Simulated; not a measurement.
# Re: response to strain

Re is deformed so: zz strain of +3 %. What stress and forces result, by LAPW, PAW and all-electron datasets made for the crystal?

Program: an electronic-structure code. Level of theory: DFT PBE, scalar-relativistic. These are calculated values, not measurements.

### Step 1. The starting structure

It takes space group P6_3/mmc (No. 194, hexagonal). Conventional cell: a = 2.603 Å, b = 2.603 Å, c = 4.162 Å, α = 90.00°, β = 90.00°, γ = 120.00°. Around Re (site symmetry -6m2) lie 12 Re at 2.57 to 2.60 Å.

As a file:

```xyz
2
Lattice="2.6029 0.0000 0.0000 -1.3015 2.2542 0.0000 0.0000 0.0000 4.1620" Properties=species:S:1:pos:R:3 pbc="T T T"
Re    0.0000    1.5028    1.0405
Re    1.3015    0.7514    3.1215
```

Atoms are numbered in the order of the input: Re1, Re2.

### Step 2. After the deformation

Space group P6_3/mmc before, P6_3/mmc after.

### Step 3. LAPW, all electrons

input.yaml

```yaml
crystal:
  lattice:
    - [2.6029010724, 0.0, 0.0]
    - [-1.3014505362, 2.2541784522, 0.0]
    - [0.0, 0.0, 4.28686]
  atoms:
    - { symbol: Re, position: [0.3333333333, 0.6666666667, 0.25] }
    - { symbol: Re, position: [0.6666666667, 0.3333333333, 0.75] }
kpoints:
  mp_grid: { grid: [14, 14, 8] }
  band_path:
    path:
      - [0.0, 0.0, 0.0]
      - [0.5, 0.0, 0.0]
      - [0.3333333333, 0.3333333333, 0.0]
      - [0.0, 0.0, 0.0]
      - [0.0, 0.0, 0.5]
      - [0.5, 0.0, 0.5]
      - [0.3333333333, 0.3333333333, 0.5]
      - [0.0, 0.0, 0.5]
      - [0.5, 0.0, 0.5]
    npoints: 5
scf:
  occupations: { method: fermi_dirac, width: 0.05 }
hamiltonian:
  xc: pbe
  pseudopotentials: { kind: all_electron, lapw: { basis_error: 0.00025 } }
output:
  forces: true
  stress: true
  eigenvalues: true
```

Run with:

```console
dft run input.yaml --threads 1 --pin off --max-ram 3072MiB --backend cpu --events-out ev --progress --plain --runs-dir out
```

The program printed, cut to the lines that bear on the results:

```text
LAPW: plane waves up to 9.893 Å⁻¹, error target 2.5e-4 eV per atom; small_component_spin mean_spin; Re in spheres of 1.301 Å, 45 of its electrons in bands, Dirac shells []
[...]
Pseudopotentials: kind: all_electron
Pseudopotential: Re, LAPW, valence charge 45, Koelling and Harmon's equation, gaussian nucleus
Functional definition: PBE
[...]
Crystal: 2 atoms, lattice volume = 25.153 Å³
Basis set: ecut = 372.8757880861067 eV, 391 PW (Γ), exchange–correlation at level 2
Bands: 54, of which v1, the nominal top of the filled ones, is band 45 counted from 1 (44 counted from 0)
Symmetry: 24 space group operations
Space group: P63/mmc (ITA 194), of the structure as read, at distance tolerance 2.9e-5 Å
k-points: 120 of 1568
[...]
SCF iter   1: F=—  HF=-908305.023993 eV  |F-HF|=—  |Δ(HF+E_count)|=         —  Δρ=3.08e-2  dr2=9.67e-2  ethr=1.07e-4  ⟨swp⟩=3.0  Hψ=40228  notcnv=0
[...]
the basis was enlarged: its passes take 130.2 KiB over the memory plan, 1 of 1 planned eigensolver slots
[...]
SCF iter   8: F=-908304.749319 eV  HF=-908304.749319 eV  |F-HF|=2.78e-8  |Δ(HF+E_count)|=   2.04e-7  Δρ=1.88e-5  dr2=7.54e-8  ethr=1.29e-9  ⟨swp⟩=2.0  Hψ=19007  notcnv=0
[...]
NSCF: frozen V_eff on 41 k-points
SCF converged after 8 iterations
Free energy (F): -908304.749319 eV
[...]
E sigma→0 (E₀):  -908304.744302 eV
Entropy (-TS):   -0.010034 eV (-5.017 meV/atom)
Fermi energy:    36.673236 eV
[...]
--- Forces (eV/Å), atoms counted from 1 ---
  atom   1  Re    -0.00000000     0.00000000     0.00000000
  atom   2  Re     0.00000000    -0.00000000     0.00000000
[...]
--- Stress (GPa, compression-positive) ---
       96.946703       0.000000       0.000000
        0.000000      96.946703      -0.000000
        0.000000      -0.000000      81.872931
  P = ⅓ Tr σ = 91.9221 GPa (919.221 kbar)
--- Band table (eV; the first three rows and the last of 120) ---
[...]
```

It took 54 s on 1 thread of Intel Xeon Platinum 8488C (Sapphire Rapids), shared host; peak memory 0.78 GiB.

In short: pressure 91.92 GPa; no gap.

### Step 4. PAW with frozen cores

input.yaml

```yaml
crystal:
  lattice:
    - [2.6029010724, 0.0, 0.0]
    - [-1.3014505362, 2.2541784522, 0.0]
    - [0.0, 0.0, 4.28686]
  atoms:
    - { symbol: Re, position: [0.3333333333, 0.6666666667, 0.25] }
    - { symbol: Re, position: [0.6666666667, 0.3333333333, 0.75] }
kpoints:
  mp_grid: { grid: [14, 14, 8] }
scf:
  occupations: { method: fermi_dirac, width: 0.05 }
hamiltonian:
  xc: pbe
  pseudopotentials: { kind: paw }
output:
  forces: true
  stress: true
  eigenvalues: true
  efg: { contact_densities: true }
```

Run with:

```console
dft run input.yaml --threads 1 --pin off --max-ram 3072MiB --backend cpu --events-out ev --progress --plain --runs-dir out
```

The program printed, cut to the lines that bear on the results:

```text
Re: output.efg is read without spin–orbit coupling, which moves field gradients at and beside such atoms by some per cent and up to a factor of two; PAW files take it under magnetization.noncollinear and magnetization.spin_orbit
[...]
Pseudopotentials: kind: paw
Pseudopotential: Re, paw, valence charge 15, recommended cutoff 420 eV (normal)
Functional definition: PBE
[...]
Crystal: 2 atoms, lattice volume = 25.153 Å³
Basis set: ecut = 420 eV, 525 PW (Γ), exchange–correlation on 36×36×60 points (8 copies of the dense FFT grid, shifted against one another)
Bands: 19, of which v1, the nominal top of the filled ones, is band 15 counted from 1 (14 counted from 0)
Symmetry: 24 space group operations
Space group: P63/mmc (ITA 194), of the structure as read, at distance tolerance 2.9e-5 Å
k-points: 120 of 1568
[...]
  atom   2  Re     0.00000000    -0.00000000     0.00000000
[...]
--- Stress (GPa, compression-positive) ---
       97.175544      -0.000000       0.000000
        0.000000      97.175544      -0.000000
        0.000000      -0.000000      82.093870
  P = ⅓ Tr σ = 92.1483 GPa (921.483 kbar)
--- PAW observables at the nuclei: V_zz in 10²¹ V/m², potentials from the cell's mean, atoms counted from 1 ---
  atom   1  Re V_zz =    -4.052627   η = 0.0000   by run symmetry: allowed
            electrostatic potential = -15150.761901 V   contact ρ = 9543600.340369 e/Å³
  atom   2  Re V_zz =    -4.052627   η = 0.0000   by run symmetry: allowed
            electrostatic potential = -15150.761901 V   contact ρ = 9543600.340369 e/Å³
--- Band table (eV; the first three rows and the last of 120) ---
  k-point 0: bands = ["-51.0244", "-50.7959", "-14.0415", "-12.2409", "-12.2409", "-12.0305", "-11.9841", "-11.9841", "17.8301", "20.8564", "26.3713", "26.6787", "26.6787", "27.6793", "27.6793", "29.0866", "29.0866", "29.5799", "32.8310"]
[...]
```

It took 2.9 s on 1 thread of Intel Xeon Platinum 8488C (Sapphire Rapids), shared host; peak memory 0.43 GiB.

Result: pressure 92.15 GPa; no gap; Vzz Re1 -4.05 (η = 0.00) (10²¹ V/m²).

### Step 5. All-electron PAW on datasets made for the crystal

Edit input.yaml of step 4 so:

```diff
@@ -14,3 +14,3 @@
   xc: pbe
-  pseudopotentials: { kind: paw }
+  pseudopotentials: { kind: all_electron, datasets: crystal }
 output:
```

Run with:

```console
dft run input.yaml --threads 1 --pin off --max-ram 3072MiB --backend cpu --events-out ev --progress --plain --runs-dir out
```

The program printed, cut to the lines that bear on the results:

```text
[...]
band count auto-derived: 21 (N_el = 30.0; filled up to band 15; 19 by the electrons, moments and atoms)
Re: output.efg is read without spin–orbit coupling, which moves field gradients at and beside such atoms by some per cent and up to a factor of two; PAW files take it under magnetization.noncollinear and magnetization.spin_orbit
[...]
Pseudopotentials: kind: all_electron
Pseudopotential: Re, paw, valence charge 29, recommended cutoff 300 eV (normal), Koelling and Harmon's equation, gaussian nucleus
Functional definition: PBE
[...]
Crystal: 2 atoms, lattice volume = 25.153 Å³
Basis set: ecut = 300 eV, 313 PW (Γ), exchange–correlation on 30×30×50 points (8 copies of the dense FFT grid, shifted against one another)
Bands: 21, of which v1, the nominal top of the filled ones, is band 15 counted from 1 (14 counted from 0)
Symmetry: 24 space group operations
[...]
--- Stress (GPa, compression-positive) ---
       96.948669       0.000000       0.000000
        0.000000      96.948669      -0.000000
        0.000000      -0.000000      81.877272
  P = ⅓ Tr σ = 91.9249 GPa (919.249 kbar)
  It holds what live shells' own plane waves past their cutoff add
--- PAW observables at the nuclei: V_zz in 10²¹ V/m², potentials from the cell's mean, atoms counted from 1 ---
  atom   1  Re V_zz =    -3.935652   η = 0.0000   by run symmetry: allowed
            electrostatic potential = -15150.343242 V   contact ρ = 9538706.132329 e/Å³
  atom   2  Re V_zz =    -3.935652   η = 0.0000   by run symmetry: allowed
            electrostatic potential = -15150.343242 V   contact ρ = 9538706.132329 e/Å³
--- Band table (eV; the first three rows and the last of 120) ---
  k-point 0: bands = ["-43.0860", "-42.8582", "-6.0847", "-4.2923", "-4.2923", "-4.0786", "-4.0328", "-4.0328", "25.8141", "28.8425", "34.3534", "34.6602", "34.6602", "35.6596", "35.6596", "37.0660", "37.0660", "37.5606", "40.8066"]
[...]
```

It took 24 s on 1 thread of Intel Xeon Platinum 8488C (Sapphire Rapids), shared host; peak memory 0.91 GiB.

This run gives: pressure 91.92 GPa; no gap; Vzz Re1 -3.94 (η = 0.00) (10²¹ V/m²).

### Step 6. Side by side

Stress (GPa, compression positive):

```csv
method,xx,yy,zz,yz,xz,xy
LAPW,96.95,96.95,81.87,0.00,0.00,0.00
PAW,97.18,97.18,82.09,0.00,0.00,0.00
crystal datasets,96.95,96.95,81.88,0.00,0.00,0.00
```

```
          method  pressure (GPa)  Vzz Re1 (10²¹ V/m²)  SCF cycles, all passes
            LAPW           91.92                    –                       8
             PAW           92.15                -4.05                       6
crystal datasets           91.92                -3.94                       7
```

### Step 7. Outcome

| quantity | value |
| --- | --- |
| pressure | LAPW 91.92, PAW 92.15, crystal datasets 91.92 GPa |
| largest shear or deviatoric stress (LAPW) | 10.05 GPa |

The largest part of the stress beyond the pressure is 10.05 GPa in size, in the zz component; the atoms are carried along and not relaxed. No run of the undeformed cell stands beside it, so the pressure holds what the given cell had before the change. PAW: stress within 0.23 GPa of LAPW. Crystal datasets: stress within 0.01 GPa of LAPW. Spin-orbit coupling is left out, though the cell holds Re; in elements this heavy it can shift bands and gaps by tenths of an eV.
